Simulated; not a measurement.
# C4H8O2S: one molecule under many settings

Aim: run C4H8O2S under a spread of inputs, and see what each costs and gives.

Method: the settings change from run to run; program: unnamed code, Gaussian basis.

**1. The relaxed structure**

The structure was relaxed beforehand with PBE0-D4 in a triple-zeta def2 set.

SMILES `C=CCS(C)(=O)=O`, 15 atoms, charge 0, spin multiplicity 1.

Atoms are counted from 1 here; the program's logs count them from 0.

Bond lengths: C1–C2 1.326 Å, C1–H8 1.086 Å, C1–H9 1.083 Å, C2–C3 1.486 Å, C2–H10 1.086 Å, C3–S4 1.792 Å, C3–H11 1.092 Å, C3–H12 1.095 Å, S4–C5 1.769 Å, S4–O6 1.438 Å, S4–O7 1.437 Å, C5–H13 1.089 Å, C5–H14 1.090 Å, C5–H15 1.089 Å. Angles: C2–C1–H8 121.7°, C2–C1–H9 121.3°, H8–C1–H9 117.0°, C1–C2–C3 123.8°, C1–C2–H10 120.4°, C3–C2–H10 115.8°, C2–C3–S4 112.9°, C2–C3–H11 113.1°, C2–C3–H12 112.2°, S4–C3–H11 107.3°, S4–C3–H12 102.1°, H11–C3–H12 108.5°, C3–S4–C5 104.1°, C3–S4–O6 107.8°, C3–S4–O7 107.4°, C5–S4–O6 108.0°, C5–S4–O7 108.3°, O6–S4–O7 120.2° and more.

**2. wB97M-V/aug-cc-pVDZ**

Set apart from the defaults: atoms shaken by 0.15 Å, a grid of angular degree 23, relativity set to none, high accuracy.

Contents of in.yaml:

```yaml
crystal:
  periodic: [false, false, false]
  atoms:
    - {symbol: C, position_ang: [-2.187273, 0.984075, 0.468225]}
    - {symbol: C, position_ang: [-1.190552, 0.909410, 0.567327]}
    - {symbol: C, position_ang: [0.004055, -0.544112, 0.803675]}
    - {symbol: S, position_ang: [1.012240, -0.682365, 0.110590]}
    - {symbol: C, position_ang: [0.867204, -0.284866, -1.759430]}
    - {symbol: O, position_ang: [2.291208, 0.352355, 0.489002]}
    - {symbol: O, position_ang: [2.078998, -2.039481, 0.464117]}
    - {symbol: H, position_ang: [-2.496297, 0.129735, 0.076678]}
    - {symbol: H, position_ang: [-2.309944, 1.806393, 0.198766]}
    - {symbol: H, position_ang: [-0.363728, 1.705056, 1.257687]}
    - {symbol: H, position_ang: [-0.948071, -1.345050, 0.832704]}
    - {symbol: H, position_ang: [0.389415, -0.568278, 2.139291]}
    - {symbol: H, position_ang: [0.563839, 0.582075, -1.877581]}
    - {symbol: H, position_ang: [2.083052, -0.401040, -2.116590]}
    - {symbol: H, position_ang: [0.066267, -1.556638, -1.811913]}
basis:
  gaussian: {orbitals: aug-cc-pVDZ, final_grid: {core_spheres: 8, valence_spheres: 7, degree: 23}}
hamiltonian: {xc: {name: wB97M-V}, pseudopotentials: {relativity: none}}
accuracy: high
output: {forces: true}
```

On the command line:

```console
dft run in.yaml --threads 2 --pin off --events-out ev --progress --plain --max-ram 32768MiB --backend cpu
```

Log (excerpt; [...] marks lines left out):

```text
Functional definition: wB97M-V
  name "wB97M-V"
  cite "Mardirossian & Head-Gordon, J. Chem. Phys. 144, 214110 (2016) doi:10.1063/1.4952647"
  cite "Becke, J. Chem. Phys. 107, 8554 (1997) doi:10.1063/1.475007"
  cite "Vydrov & Van Voorhis, J. Chem. Phys. 133, 244103 (2010) doi:10.1063/1.3521275"
  # Of w^i u^j: cxij and so on, Table III.
[...]
  gx(w, u) = 1 - cx + cx01*u + cx10*w
  gss(w, u) = css00 + css04*u^4 + css10*w + css20*w^2 + css43*w^4*u^3
  gos(w, u) = cos00 + cos10*w + (cos20 + cos21*u)*w^2 + (cos60 + cos61*u)*w^6
[...]
      + integral(e_c_pw_mod_opposite_spin*gos(b97_w_opposite, b97_u_opposite)) + vv10(b, c)
4692 factors; integrals over basis functions are off by at most 4.0e-9 eV
841 factors; integrals over basis functions are off by at most 2.0e-9 eV
[...]
mean field -19175.13499994 eV, -704.6732138745 hartree, gradient 4.9e-8 eV, S^2 0.000000; 0 other end points of the search recorded, 0 dependent functions left out
[...]
reference -19175.13501266 eV, -704.6732143419 hartree; 32, 32 occupied and 205, 205 virtual orbitals, 4692 factors
Total energy: -19175.13501266 eV, -704.6732143419 hartree
Atom 0 at    -2.187273     0.984075     0.468225 Å, force   -44.445208    -7.157806    -2.786956 eV/Å
Atom 1 at    -1.190552     0.909410     0.567327 Å, force    57.883941    -1.878964    12.050026 eV/Å
Atom 2 at     0.004055    -0.544112     0.803675 Å, force   -47.187273     4.368531    32.806792 eV/Å
Atom 3 at     1.012240    -0.682365     0.110590 Å, force    53.026144    -5.700408   -27.671772 eV/Å
Atom 4 at     0.867204    -0.284866    -1.759430 Å, force     4.765530   -14.393959     2.766132 eV/Å
Atom 5 at     2.291208     0.352355     0.489002 Å, force    -4.331287    -0.422885    -0.819897 eV/Å
Atom 6 at     2.078998    -2.039481     0.464117 Å, force    -4.786070     2.214688    -1.746340 eV/Å
Atom 7 at    -2.496297     0.129735     0.076678 Å, force    -3.825615    -3.798067    -1.887741 eV/Å
Atom 8 at    -2.309944     1.806393     0.198766 Å, force    -4.827373    13.889933    -3.599125 eV/Å
Atom 9 at    -0.363728     1.705056     1.257687 Å, force    -2.256290    -1.631921    -3.094306 eV/Å
Atom 10 at    -0.948071    -1.345050     0.832704 Å, force     2.815955     1.519312    -0.319989 eV/Å
Atom 11 at     0.389415    -0.568278     2.139291 Å, force    -1.116612     0.250888    -4.174527 eV/Å
Atom 12 at     0.563839     0.582075    -1.877581 Å, force    -4.030450     8.682116    -1.341562 eV/Å
Atom 13 at     2.083052    -0.401040    -2.116590 Å, force    -3.861646    -0.116112     1.034497 eV/Å
Atom 14 at     0.066267    -1.556638    -1.811913 Å, force     2.176253     4.174655    -1.215231 eV/Å
Dipole moment:    -1.995506     0.598784    -0.308927 e Å
```

Wall time 97 s (2 threads of AMD EPYC 7R13, shared host); peak memory 2.4 GiB.

Largest force 60.083 eV/Å, dipole 10.12 D.

**3. LC-wPBE/def2-TZVP**

Set apart from the defaults: coordinates scaled by 1.12, a grid of angular degree 11.

Contents of in.yaml:

```yaml
crystal:
  periodic: [false, false, false]
  atoms:
    - {symbol: C, position_ang: [-2.248285, 1.198470, 0.303570]}
    - {symbol: C, position_ang: [-0.923745, 0.996922, 0.943294]}
    - {symbol: C, position_ang: [-0.210336, -0.493167, 1.145681]}
    - {symbol: S, position_ang: [1.541420, -0.658519, 0.180098]}
    - {symbol: C, position_ang: [1.052266, -0.515395, -1.734404]}
    - {symbol: O, position_ang: [2.436067, 0.624582, 0.562864]}
    - {symbol: O, position_ang: [2.100110, -2.143674, 0.448571]}
    - {symbol: H, position_ang: [-2.907403, 0.263076, -0.107759]}
    - {symbol: H, position_ang: [-2.727059, 2.306611, 0.180828]}
    - {symbol: H, position_ang: [-0.283494, 1.949252, 1.346287]}
    - {symbol: H, position_ang: [-0.918618, -1.418502, 0.775788]}
    - {symbol: H, position_ang: [0.118827, -0.695450, 2.309891]}
    - {symbol: H, position_ang: [0.498109, 0.552363, -1.933186]}
    - {symbol: H, position_ang: [2.108500, -0.567995, -2.344898]}
    - {symbol: H, position_ang: [0.339116, -1.455245, -2.043811]}
basis:
  gaussian: {orbitals: def2-TZVP, final_grid: {core_spheres: 5, valence_spheres: 4, degree: 11}}
hamiltonian: {xc: {name: LC-wPBE}}
output: {forces: true}
```

On the command line:

```console
dft run in.yaml --threads 2 --pin off --events-out ev --progress --plain --max-ram 32768MiB --backend cuda --devices 0, --max-vram 18GiB
```

Log (excerpt; [...] marks lines left out):

```text
Functional definition: LC-wPBE
  name "LC-wPBE"
  cite "Vydrov & Scuseria, J. Chem. Phys. 125, 234109 (2006) doi:10.1063/1.2409292"
  cite "Heyd & Scuseria, J. Chem. Phys. 120, 7274 (2004) doi:10.1063/1.1668634"
  cite "Ernzerhof & Perdew, J. Chem. Phys. 109, 3313 (1998) doi:10.1063/1.476928"
  cite "Perdew, Burke & Ernzerhof, Phys. Rev. Lett. 77, 3865 (1996) doi:10.1103/PhysRevLett.77.3865"
  parent pbe
[...]
1635 factors; their error is unknown
522 factors; integrals over basis functions are off by at most 2.0e-5 eV
[...]
mean field -19196.97181828 eV, -705.4757021470 hartree, gradient 3.7e-5 eV, S^2 0.000000; 0 other end points of the search recorded, 0 dependent functions left out
[...]
reference -19196.97181829 eV, -705.4757021472 hartree; 32, 32 occupied and 239, 239 virtual orbitals, 1635 factors
Total energy: -19196.97181829 eV, -705.4757021472 hartree
[...]
Atom 5 at     2.436067     0.624582     0.562864 Å, force    -3.879074    -5.534568    -1.715042 eV/Å
Atom 6 at     2.100110    -2.143674     0.448571 Å, force    -2.513257     6.420677    -1.255909 eV/Å
Atom 7 at    -2.907403     0.263076    -0.107759 Å, force     1.900934     2.536387     1.171123 eV/Å
Atom 8 at    -2.727059     2.306611     0.180828 Å, force     1.462428    -3.074511     0.451234 eV/Å
Atom 9 at    -0.283494     1.949252     1.346287 Å, force    -1.786291    -2.671411    -1.142591 eV/Å
Atom 10 at    -0.918618    -1.418502     0.775788 Å, force     2.013163     2.528045     0.838993 eV/Å
Atom 11 at     0.118827    -0.695450     2.309891 Å, force    -0.809229     0.656960    -3.205246 eV/Å
Atom 12 at     0.498109     0.552363    -1.933186 Å, force     1.528271    -2.875243     0.776553 eV/Å
Atom 13 at     2.108500    -0.567995    -2.344898 Å, force    -2.834366     0.114757     1.829282 eV/Å
Atom 14 at     0.339116    -1.455245    -2.043811 Å, force     1.934305     2.494499     1.040275 eV/Å
Dipole moment:    -1.090916     0.214069    -0.470216 e Å
```

Run time: 9 s. Hardware: 1 × H100 (card shared with other runs) with 2 threads of AMD EPYC 7R13, shared host; peak host memory 0.83 GiB.

Largest force 7.008 eV/Å, dipole 5.80 D.

**4. B3LYP/cc-pVTZ-DK**

Set apart from the defaults: charge +1, multiplicity 2, D4 dispersion, high accuracy.

Contents of in.yaml:

```yaml
crystal:
  periodic: [false, false, false]
  atoms:
    - {symbol: C, position_ang: [-2.007398, 1.070063, 0.271045]}
    - {symbol: C, position_ang: [-0.824772, 0.890109, 0.842227]}
    - {symbol: C, position_ang: [-0.187800, -0.440328, 1.022930]}
    - {symbol: S, position_ang: [1.376268, -0.587964, 0.160802]}
    - {symbol: C, position_ang: [0.939524, -0.460174, -1.548575]}
    - {symbol: O, position_ang: [2.175060, 0.557663, 0.502557]}
    - {symbol: O, position_ang: [1.875099, -1.913995, 0.400510]}
    - {symbol: H, position_ang: [-2.595895, 0.234890, -0.096214]}
    - {symbol: H, position_ang: [-2.434874, 2.059474, 0.161454]}
    - {symbol: H, position_ang: [-0.253120, 1.740403, 1.202042]}
    - {symbol: H, position_ang: [-0.820195, -1.266520, 0.692668]}
    - {symbol: H, position_ang: [0.106095, -0.620938, 2.062402]}
    - {symbol: H, position_ang: [0.444740, 0.493181, -1.726059]}
    - {symbol: H, position_ang: [1.882589, -0.507139, -2.093659]}
    - {symbol: H, position_ang: [0.302782, -1.299326, -1.824831]}
basis:
  gaussian: {orbitals: cc-pVTZ-DK}
total_charge: 1
magnetization: {spin_polarized: true, initial_magnetization: 1}
hamiltonian: {xc: {name: B3LYP}, dispersion: d4}
accuracy: high
```

Launched as before.

Log (excerpt; [...] marks lines left out):

```text
Functional definition: B3LYP
  name "B3LYP"
  cite "Stephens, Devlin, Chabalowski & Frisch, J. Phys. Chem. 98, 11623 (1994) doi:10.1021/j100096a001"
  cite "Becke, Phys. Rev. A 38, 3098 (1988) doi:10.1103/PhysRevA.38.3098"
  cite "Lee, Yang & Parr, Phys. Rev. B 37, 785 (1988) doi:10.1103/PhysRevB.37.785"
  cite "Vosko, Wilk & Nusair, Can. J. Phys. 58, 1200 (1980) doi:10.1139/p80-159"
[...]
5894 factors; integrals over basis functions are off by at most 2.6e-8 eV
[...]
mean field -19234.95872036 eV, -706.8716950499 hartree, gradient 5.2e-8 eV, S^2 0.757337; 4 other end points of the search recorded, 0 dependent functions left out
reference -19234.95876772 eV, -706.8716967906 hartree; 32, 31 occupied and 294, 295 virtual orbitals, 5894 factors
Total energy: -19235.51869757 eV, -706.8922738327 hartree
Relativity: scalar
```

Wall time 29 s (1 × H100 (card shared with other runs) with 2 threads of AMD EPYC 7R13, shared host); peak host memory 1.5 GiB.

⟨S²⟩ 0.757.

**5. BLYP/cc-pVTZ-DK**

Set apart from the defaults: atoms shaken by 0.08 Å, D3(BJ) dispersion.

Contents of in.yaml:

```yaml
crystal:
  periodic: [false, false, false]
  atoms:
    - {symbol: C, position_ang: [-2.074969, 1.123499, 0.336418]}
    - {symbol: C, position_ang: [-0.730976, 0.856833, 1.040536]}
    - {symbol: C, position_ang: [-0.050804, -0.375163, 1.002774]}
    - {symbol: S, position_ang: [1.416715, -0.647130, 0.238040]}
    - {symbol: C, position_ang: [0.932449, -0.478930, -1.551609]}
    - {symbol: O, position_ang: [2.107728, 0.667671, 0.511136]}
    - {symbol: O, position_ang: [1.910106, -2.052190, 0.249312]}
    - {symbol: H, position_ang: [-2.443701, 0.244508, -0.233648]}
    - {symbol: H, position_ang: [-2.348738, 2.066676, 0.073728]}
    - {symbol: H, position_ang: [-0.546583, 1.814841, 1.184765]}
    - {symbol: H, position_ang: [-0.637844, -1.142830, 0.798360]}
    - {symbol: H, position_ang: [0.090690, -0.486590, 2.021074]}
    - {symbol: H, position_ang: [0.389666, 0.461338, -1.713311]}
    - {symbol: H, position_ang: [1.869051, -0.456468, -2.050739]}
    - {symbol: H, position_ang: [0.212295, -1.344737, -1.823895]}
basis:
  gaussian: {orbitals: cc-pVTZ-DK}
hamiltonian: {xc: {name: BLYP}, dispersion: d3bj}
```

The command is unchanged.

Log:

```text
Functional definition: BLYP
  name "BLYP"
  cite "Becke, Phys. Rev. A 38, 3098 (1988) doi:10.1103/PhysRevA.38.3098"
  cite "Lee, Yang & Parr, Phys. Rev. B 37, 785 (1988) doi:10.1103/PhysRevB.37.785"
  parameter beta = 0.0042
  parameter a = 0.04918
  parameter b = 0.132
  parameter c = 0.2533
  parameter d = 0.349
  exchange = b88_x(beta = beta)
  correlation = lyp_c(a = a, b = b, c = c, d = d)
1744 factors; their error is unknown
mean field evaluation 1: about -19213.6697 eV, gradient 1.1e2 eV
mean field evaluation 2: about -19156.2792 eV, gradient 2.1e2 eV
mean field evaluation 4: about -19237.3760 eV, gradient 2.0e1 eV
mean field evaluation 8: about -19238.0918 eV, gradient 1.1e0 eV
mean field evaluation 16: about -19238.0477 eV, gradient 2.1e-3 eV
mean field -19238.04772852 eV, -706.9852140060 hartree, gradient 4.5e-5 eV, S^2 0.000000; 0 other end points of the search recorded, 0 dependent functions left out
reference -19238.04809874 eV, -706.9852276113 hartree; 32, 32 occupied and 294, 294 virtual orbitals, 1744 factors
Total energy: -19238.88615938 eV, -707.0160257719 hartree
Relativity: scalar
```

It took 6.5 s on 1 × H100 (card shared with other runs) with 2 threads of AMD EPYC 7R13, shared host; peak host memory 0.84 GiB.

**6. CCSD/def2-TZVPD**

Options: 4 DIIS vectors.

Contents of in.yaml:

```yaml
crystal:
  periodic: [false, false, false]
  atoms:
    - {symbol: C, position_ang: [-2.007398, 1.070063, 0.271045]}
    - {symbol: C, position_ang: [-0.824772, 0.890109, 0.842227]}
    - {symbol: C, position_ang: [-0.187800, -0.440328, 1.022930]}
    - {symbol: S, position_ang: [1.376268, -0.587964, 0.160802]}
    - {symbol: C, position_ang: [0.939524, -0.460174, -1.548575]}
    - {symbol: O, position_ang: [2.175060, 0.557663, 0.502557]}
    - {symbol: O, position_ang: [1.875099, -1.913995, 0.400510]}
    - {symbol: H, position_ang: [-2.595895, 0.234890, -0.096214]}
    - {symbol: H, position_ang: [-2.434874, 2.059474, 0.161454]}
    - {symbol: H, position_ang: [-0.253120, 1.740403, 1.202042]}
    - {symbol: H, position_ang: [-0.820195, -1.266520, 0.692668]}
    - {symbol: H, position_ang: [0.106095, -0.620938, 2.062402]}
    - {symbol: H, position_ang: [0.444740, 0.493181, -1.726059]}
    - {symbol: H, position_ang: [1.882589, -0.507139, -2.093659]}
    - {symbol: H, position_ang: [0.302782, -1.299326, -1.824831]}
basis:
  gaussian: {orbitals: def2-TZVPD}
hamiltonian: {xc: {name: HF}}
correlation: {method: ccsd, diis_vectors: 4}
```

Launched as before.

Log (excerpt; [...] marks lines left out):

```text
Functional definition: HF
  name "HF"
  cite "Fock, Z. Phys. 61, 126 (1930) doi:10.1007/BF01340294"
  parent pbe
[...]
2318 factors; integrals over basis functions are off by at most 9.9e-4 eV
[...]
mean field -19142.50013699 eV, -703.4739047817 hartree, gradient 2.3e-6 eV, S^2 0.000000; 0 other end points of the search recorded, 0 dependent functions left out
11 core orbitals not correlated: weight in the atoms' cores, before any rotation towards them, 1.000 or more for the frozen orbitals, at most 0.000 for the correlated occupied ones
reference -19142.50013699 eV, -703.4739047817 hartree; 21, 21 occupied and 314, 314 virtual orbitals, 2318 factors
second order -35.87636942 eV of doubles, -0.00000000 eV of singles
cycle   1  -35.80168994 eV  change    7.5e-2 eV  update   1.5e-1
[...]
cycle  12  -36.97483513 eV  change   -2.3e-6 eV  update   4.3e-6
Total energy: -19179.47497212 eV, -704.8327049104 hartree
```

Wall time 14 s (1 × H100 (card shared with other runs) with 2 threads of AMD EPYC 7R13, shared host); peak host memory 0.84 GiB.

T1 0.015.

**7. wB97X/aug-cc-pVTZ**

Options: charge -1, multiplicity 2, density fitting with def2-universal-jkfit, a point charge of 0.50 e beside it.

in.yaml: that of step 6 with these lines changed.

```diff
@@ -19,4 +19,6 @@
 basis:
-  gaussian: {orbitals: def2-TZVPD}
-hamiltonian: {xc: {name: HF}}
-correlation: {method: ccsd, diis_vectors: 4}
+  gaussian: {orbitals: aug-cc-pVTZ, fitting: {mean_field: def2-universal-jkfit}, point_charges: [{charge: 0.50, position_ang: [5.245, -0.562, 0.049]}]}
+total_charge: -1
+magnetization: {spin_polarized: true, initial_magnetization: 1}
+hamiltonian: {xc: {name: wB97X}}
+output: {forces: true}
```

Launched as before.

Log (excerpt; [...] marks lines left out):

```text
Functional definition: wB97X
  name "wB97X"
  cite "Chai & Head-Gordon, J. Chem. Phys. 128, 084106 (2008) doi:10.1063/1.2834918"
  cite "Becke, J. Chem. Phys. 107, 8554 (1997) doi:10.1063/1.475007"
[...]
  # The coefficients of nought are those of the uniform gas.
[...]
      + exact_x_lr(omega)
[...]
      + integral(e_c_pw_opposite_spin*poly(b97_u_opposite, 1, cos1, cos2, cos3, cos4))
726 factors; integrals over basis functions are off by at most 9.2e-1 eV
726 factors; integrals over basis functions are off by at most 2.1e-4 eV
[...]
mean field -19210.22789860 eV, -705.9628541134 hartree, gradient 2.3e-5 eV, S^2 0.750211; 0 other end points of the search recorded, 0 dependent functions left out
[...]
reference -19210.22788786 eV, -705.9628537187 hartree; 33, 32 occupied and 477, 478 virtual orbitals, 726 factors
Total energy: -19210.22788786 eV, -705.9628537187 hartree
[...]
Atom 5 at     2.175060     0.557663     0.502557 Å, force     0.015884     0.702900     0.288692 eV/Å
Atom 6 at     1.875099    -1.913995     0.400510 Å, force     0.071642    -0.664034     0.159784 eV/Å
Atom 7 at    -2.595895     0.234890    -0.096214 Å, force     0.037065     0.028475     0.011556 eV/Å
Atom 8 at    -2.434874     2.059474     0.161454 Å, force     0.027942    -0.045024    -0.001273 eV/Å
Atom 9 at    -0.253120     1.740403     1.202042 Å, force    -0.024448    -0.038840    -0.032690 eV/Å
Atom 10 at    -0.820195    -1.266520     0.692668 Å, force     0.036943     0.047039    -0.011935 eV/Å
Atom 11 at     0.106095    -0.620938     2.062402 Å, force    -0.038893     0.028959    -0.086768 eV/Å
Atom 12 at     0.444740     0.493181    -1.726059 Å, force     0.032325    -0.052914    -0.009746 eV/Å
Atom 13 at     1.882589    -0.507139    -2.093659 Å, force     0.051879     0.033751     0.092809 eV/Å
Atom 14 at     0.302782    -1.299326    -1.824831 Å, force     0.013247     0.054706     0.026082 eV/Å
Dipole moment:    -5.119561     0.647681     0.200693 e Å
```

Wall time 16 s (1 × H100 (card shared with other runs) with 2 threads of AMD EPYC 7R13, shared host); peak host memory 1.2 GiB.

Largest force 0.760 eV/Å, ⟨S²⟩ 0.750.

**8. wB97M-V/x2c-TZVPPall**

Options: density fitting with cc-pVTZ-jkfit.

in.yaml: that of step 7 with these lines changed.

```diff
@@ -19,6 +19,4 @@
 basis:
-  gaussian: {orbitals: aug-cc-pVTZ, fitting: {mean_field: def2-universal-jkfit}, point_charges: [{charge: 0.50, position_ang: [5.245, -0.562, 0.049]}]}
-total_charge: -1
-magnetization: {spin_polarized: true, initial_magnetization: 1}
-hamiltonian: {xc: {name: wB97X}}
+  gaussian: {orbitals: x2c-TZVPPall, fitting: {mean_field: cc-pVTZ-jkfit}}
+hamiltonian: {xc: {name: wB97M-V}}
 output: {forces: true}
```

Launched as before.

Log (excerpt; [...] marks lines left out):

```text
Functional definition: wB97M-V
  name "wB97M-V"
  cite "Mardirossian & Head-Gordon, J. Chem. Phys. 144, 214110 (2016) doi:10.1063/1.4952647"
  cite "Becke, J. Chem. Phys. 107, 8554 (1997) doi:10.1063/1.475007"
  cite "Vydrov & Van Voorhis, J. Chem. Phys. 133, 244103 (2010) doi:10.1063/1.3521275"
  # Of w^i u^j: cxij and so on, Table III.
[...]
  gx(w, u) = 1 - cx + cx01*u + cx10*w
  gss(w, u) = css00 + css04*u^4 + css10*w + css20*w^2 + css43*w^4*u^3
  gos(w, u) = cos00 + cos10*w + (cos20 + cos21*u)*w^2 + (cos60 + cos61*u)*w^6
[...]
      + integral(e_c_pw_mod_opposite_spin*gos(b97_w_opposite, b97_u_opposite)) + vv10(b, c)
835 factors; integrals over basis functions are off by at most 1.3e0 eV
835 factors; integrals over basis functions are off by at most 3.7e-7 eV
[...]
Atom 5 at     2.175060     0.557663     0.502557 Å, force     0.026224     0.079005     0.016772 eV/Å
Atom 6 at     1.875099    -1.913995     0.400510 Å, force     0.008565    -0.064936     0.004317 eV/Å
Atom 7 at    -2.595895     0.234890    -0.096214 Å, force     0.056294     0.050481     0.031897 eV/Å
Atom 8 at    -2.434874     2.059474     0.161454 Å, force     0.042760    -0.082111     0.013830 eV/Å
Atom 9 at    -0.253120     1.740403     1.202042 Å, force    -0.049716    -0.062325    -0.032187 eV/Å
Atom 10 at    -0.820195    -1.266520     0.692668 Å, force     0.049686     0.058933     0.014043 eV/Å
Atom 11 at     0.106095    -0.620938     2.062402 Å, force    -0.037700     0.014288    -0.090988 eV/Å
Atom 12 at     0.444740     0.493181    -1.726059 Å, force     0.045212    -0.073849     0.018695 eV/Å
Atom 13 at     1.882589    -0.507139    -2.093659 Å, force    -0.078616     0.005245     0.041042 eV/Å
Atom 14 at     0.302782    -1.299326    -1.824831 Å, force     0.048659     0.060850     0.034671 eV/Å
Dipole moment:    -0.848063     0.153999    -0.371778 e Å
```

It took 13 s on 1 × H100 (card shared with other runs) with 2 threads of AMD EPYC 7R13, shared host; peak host memory 0.9 GiB.

Largest force 0.310 eV/Å, dipole 4.51 D.

(Continued in part 2 of 2.)
